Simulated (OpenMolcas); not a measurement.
# Tc⁴⁺ among point charges: CASSCF and CASPT2 levels and susceptibility, part 2 of 2

How does a field of 6 point charges split the states of Tc⁴⁺, and what χT follows?

OpenMolcas 26.06; ANO-RCC-VDZP, DKH2, active space 3 electrons in 5 orbitals (4d), orbitals: per spin and parity. Surroundings: 6 point charges of -0.65 e arranged as an octahedron (Oh), 2.09 Å from the ion. The steps go on from the part before.

**6. CASPT2: IPEA 0.25, imaginary shift 0.1 (closed shells correlated: 4s 4p)**

a.inp reads:

```
>>> COPY JOB001 $Project.JobIph
&CASPT2
Multistate=10 1 2 3 4 5 6 7 8 9 10
NoMult
Frozen=8 6
IPEA=0.25
Imaginary=0.1
MaxIter=60
WThr=0.0 0.3 0.05
PrWF=0.5
NoMix
>>> COPY JOB002 $Project.JobIph
&CASPT2
Multistate=40 1 2 3 4 5 6 7 8 9 10 11 12 13 14 15 16 17 18 19 20 21 22
23 24 25 26 27 28 29 30 31 32 33 34 35 36 37 38 39 40
NoMult
Frozen=8 6
IPEA=0.25
Imaginary=0.1
MaxIter=60
WThr=0.0 0.3 0.05
PrWF=0.5
NoMix
```

The run is started by

```sh
> OMP_NUM_THREADS=1 MOLCAS_MEM=1689 MOLCAS_PROJECT=a pymolcas a.inp > a.log
```

Standard output:

```text
Orbital specifications:
      -----------------------

      Symmetry species                           1   2
                                                ag  au
      Frozen orbitals                            8   6
      Inactive orbitals                          1   3
      Active orbitals                            5   0
      Secondary orbitals                         7  13
      Deleted orbitals                           0   0
      Number of basis functions                 21  22
Type of calculation                        SS-CASPT2
      Fock operator                              state-specific
      IPEA shift                                 0.25
      Real shift                                 0.00
      Imaginary shift                            0.10
      The input orbitals will be transformed to quasi-canonical
Reference energy:       -4283.1222543888
      E2 (Non-variational):      -0.1862773430
      Shift correction:          -0.0000899534
      E2 (Variational):          -0.1863672964
      Total energy:           -4283.3086216852
      Residual norm:              0.0000008818
      Reference weight:           0.96172
      Contributions to the CASPT2 correlation energy
      Active & Virtual Only:         -0.0125695426
      One Inactive Excited:          -0.0856525399
      Two Inactive Excited:          -0.0880552605
Reference energy:       -4283.1110058293
      E2 (Non-variational):      -0.1884395143
      Shift correction:          -0.0000945431
      E2 (Variational):          -0.1885340574
      Total energy:           -4283.2995398866
      Residual norm:              0.0000000302
      Reference weight:           0.96067
      Contributions to the CASPT2 correlation energy
      Active & Virtual Only:         -0.0131382373
      One Inactive Excited:          -0.0867799708
      Two Inactive Excited:          -0.0885213062
::    CASPT2 Root  1     Total energy:  -4283.30862169
::    CASPT2 Root  2     Total energy:  -4283.29953989
::    CASPT2 Root  3     Total energy:  -4283.29951333
::    CASPT2 Root  4     Total energy:  -4283.29764495
::    CASPT2 Root  5     Total energy:  -4283.29091493
::    CASPT2 Root  6     Total energy:  -4283.28996831
::    CASPT2 Root  7     Total energy:  -4283.28995627
::    CASPT2 Root  8     Total energy:  -4283.24434592
::    CASPT2 Root  9     Total energy:  -4283.24434926
::    CASPT2 Root 10     Total energy:  -4283.24461203
Orbital specifications:
      -----------------------

      Symmetry species                           1   2
                                                ag  au
      Frozen orbitals                            8   6
      Inactive orbitals                          1   3
      Active orbitals                            5   0
      Secondary orbitals                         7  13
      Deleted orbitals                           0   0
      Number of basis functions                 21  22
Type of calculation                        SS-CASPT2
      Fock operator                              state-specific
      IPEA shift                                 0.25
      Real shift                                 0.00
      Imaginary shift                            0.10
      The input orbitals will be transformed to quasi-canonical
Reference energy:       -4283.0487499893
      E2 (Non-variational):      -0.1938397833
      Shift correction:          -0.0001061464
      E2 (Variational):          -0.1939459298
      Total energy:           -4283.2426959191
      Residual norm:              0.0000006951
      Reference weight:           0.95891
      Contributions to the CASPT2 correlation energy
      Active & Virtual Only:         -0.0149991465
      One Inactive Excited:          -0.0892634343
      Two Inactive Excited:          -0.0895772025
Reference energy:       -4283.0487499893
      E2 (Non-variational):      -0.1940652533
      Shift correction:          -0.0001065613
      E2 (Variational):          -0.1941718146
      Total energy:           -4283.2429218040
      Residual norm:              0.0000006949
      Reference weight:           0.95881
      Contributions to the CASPT2 correlation energy
      Active & Virtual Only:         -0.0149980256
      One Inactive Excited:          -0.0894887752
      Two Inactive Excited:          -0.0895784525
::    CASPT2 Root  1     Total energy:  -4283.24269592
::    CASPT2 Root  2     Total energy:  -4283.24292180
::    CASPT2 Root  3     Total energy:  -4283.24126489
::    CASPT2 Root  4     Total energy:  -4283.24136215
::    CASPT2 Root  5     Total energy:  -4283.24125981
::    CASPT2 Root  6     Total energy:  -4283.23986883
::    CASPT2 Root  7     Total energy:  -4283.23615342
::    CASPT2 Root  8     Total energy:  -4283.23607053
::    CASPT2 Root  9     Total energy:  -4283.23605482
::    CASPT2 Root 10     Total energy:  -4283.22283883
::    CASPT2 Root 11     Total energy:  -4283.22280832
::    CASPT2 Root 12     Total energy:  -4283.22244542
::    CASPT2 Root 13     Total energy:  -4283.22042589
::    CASPT2 Root 14     Total energy:  -4283.22048807
::    CASPT2 Root 15     Total energy:  -4283.22049224
::    CASPT2 Root 16     Total energy:  -4283.21608691
::    CASPT2 Root 17     Total energy:  -4283.21637162
::    CASPT2 Root 18     Total energy:  -4283.21355351
::    CASPT2 Root 19     Total energy:  -4283.21330488
::    CASPT2 Root 20     Total energy:  -4283.21338941
::    CASPT2 Root 21     Total energy:  -4283.20899725
::    CASPT2 Root 22     Total energy:  -4283.20899228
::    CASPT2 Root 23     Total energy:  -4283.20897350
::    CASPT2 Root 24     Total energy:  -4283.20932113
::    CASPT2 Root 25     Total energy:  -4283.20849330
::    CASPT2 Root 26     Total energy:  -4283.20943148
::    CASPT2 Root 27     Total energy:  -4283.19954113
::    CASPT2 Root 28     Total energy:  -4283.19951474
::    CASPT2 Root 29     Total energy:  -4283.16762893
::    CASPT2 Root 30     Total energy:  -4283.16582237
```

This run took 2.6 s in all on 1 thread, shared host.

SS-CASPT2: lowest energy less the reference's lowest, -0.1864 hartree; reference weights 0.953 to 0.962.

States without spin-orbit coupling:

| state | degeneracy | E (cm-1) | free-ion L (%) |
| --- | --- | --- | --- |
| 4A2 | 1 | 0 | F (100) |
| 4T2 | 3 | 2134 | F (100) |
| 4T1 | 3 | 4026 | F (99) |
| 4T1 | 3 | 14087 | P (99) |
| 2E | 2 | 14444 | G (85) |
| 2T1 | 3 | 14776 | G (84) |
| 2A1 | 1 | 15090 | G (100) |
| 2T2 | 3 | 15918 | G (96) |
| 2T1 | 3 | 18858 | H (55) |
| 2T2 | 3 | 19347 | H (82) |
| 2E | 2 | 20278 | H (67) |
| 2T1 | 3 | 20895 | H (53) |
| 2T2 | 3 | 21846 | D (79) |
| 2T1 | 3 | 21867 | H (80) |
| 2E | 2 | 23943 | D (63) |
| 2A2 | 1 | 30944 | F (100) |
| 2T2 | 3 | 31357 | F (99) |
| 2T1 | 3 | 32056 | F (99) |
| 2E | 2 | 48225 | D (100) |
| 2T2 | 3 | 49099 | D (99) |

With spin-orbit coupling:

| E (cm-1) | Degeneracy | Label | 2S+1 | g |
| --- | --- | --- | --- | --- |
| 0 | 4 | Γ8 | 4 |  |
| 2150 | 4 | Γ8 | 4 |  |
| 2360 | 2 | Γ7 | 4 | 1.08 1.08 1.08 |
| 3130 | 4 | Γ8 | 4 |  |
| 3190 | 2 | Γ6 | 4 | 2.91 2.91 2.91 |
| 4320 | 2 | Γ7 | 4 | 0.91 0.91 0.91 |
| 5070 | 4 | Γ8 | 4 |  |
| 5810 | 4 | Γ8 | 4 |  |
| 6220 | 2 | Γ6 | 4 | 4.87 4.87 4.87 |
| 13860 | 2 | Γ6 | 4 | 2.48 2.48 2.48 |
| 13910 | 4 | Γ8 | 4 |  |
| 14750 | 4 | Γ8 | 2 |  |
| 15100 | 2 | Γ6 | 2 | 1.42 1.42 1.42 |
| 15480 | 4 | Γ8 | 4 |  |
| 15490 | 2 | Γ7 | 4 | 2.61 2.61 2.61 |
| 15880 | 4 | Γ8 | 2 |  |
| 16200 | 2 | Γ7 | 2 | 2.51 2.51 2.51 |
| 16840 | 2 | Γ6 | 2 | 3.44 3.44 3.44 |
| 16860 | 4 | Γ8 | 2 |  |
| 19290 | 2 | Γ6 | 2 | 1.99 1.99 1.99 |
| 20000 | 4 | Γ8 | 2 |  |
| 20620 | 4 | Γ8 | 2 |  |
| 20950 | 2 | Γ7 | 2 | 3.71 3.71 3.71 |
| 21360 | 4 | Γ8 | 2 |  |

Powder χT (cm³ K/mol): 0.35 at 2 K, 0.35 at 5 K, 0.35 at 10 K, 0.36 at 20 K, 0.38 at 50 K, 0.41 at 100 K, 0.44 at 150 K, 0.46 at 200 K, 0.49 at 250 K, 0.52 at 300 K.

**7. The methods side by side**

A. CASSCF
B. SS-CASPT2, IPEA 0.25, imaginary shift 0.1 (closed shells correlated: 4s 4p)

| method | ground state | first state of that spin (cm-1) | first gap with spin-orbit (cm-1) | χT at 300 K |
| --- | --- | --- | --- | --- |
| A | 4A2 | 4T2 2469 | 2383.3 | 0.60 |
| B | 4A2 | 4T2 2134 | 2154.5 | 0.52 |

**8. What came out**

What follows sums up all 2 parts.

| quantity | value |
| --- | --- |
| method | SS-CASPT2, IPEA 0.25, imaginary shift 0.1 (closed shells correlated: 4s 4p) |
| spin-free ground state | 4A2, 1-fold in its orbital part |
| first state of the same spin within the active space | 4T2 at 2130 cm⁻¹ |
| lowest level | 4-fold Γ8 |
| next level | 2154.5 cm⁻¹ |
| χT at 300 K | 0.52 cm³ K/mol |
| effective moment at 300 K | 2.05 μB |

Cost by method:

| method | time of its own steps | time with the reference |
| --- | --- | --- |
| A. CASSCF | 8.7 s | 8.7 s |
| B. SS-CASPT2, IPEA 0.25, imaginary shift 0.1, +4s 4p | 2.6 s | 11 s |

Times are of one thread on a shared host.

In words: The spin-free ground state (4A2) comes to 100 % from free-ion F terms and keeps the highest spin of the shell. χT at 300 K is 0.52, against 1.88 cm³ K/mol for the spin alone, so spin-orbit coupling lowers it. CASPT2 does not keep the components of a term degenerate, and the means are used. The field of point charges can differ much from that of real complexes. This is an electrostatic model: the charges have no orbitals.
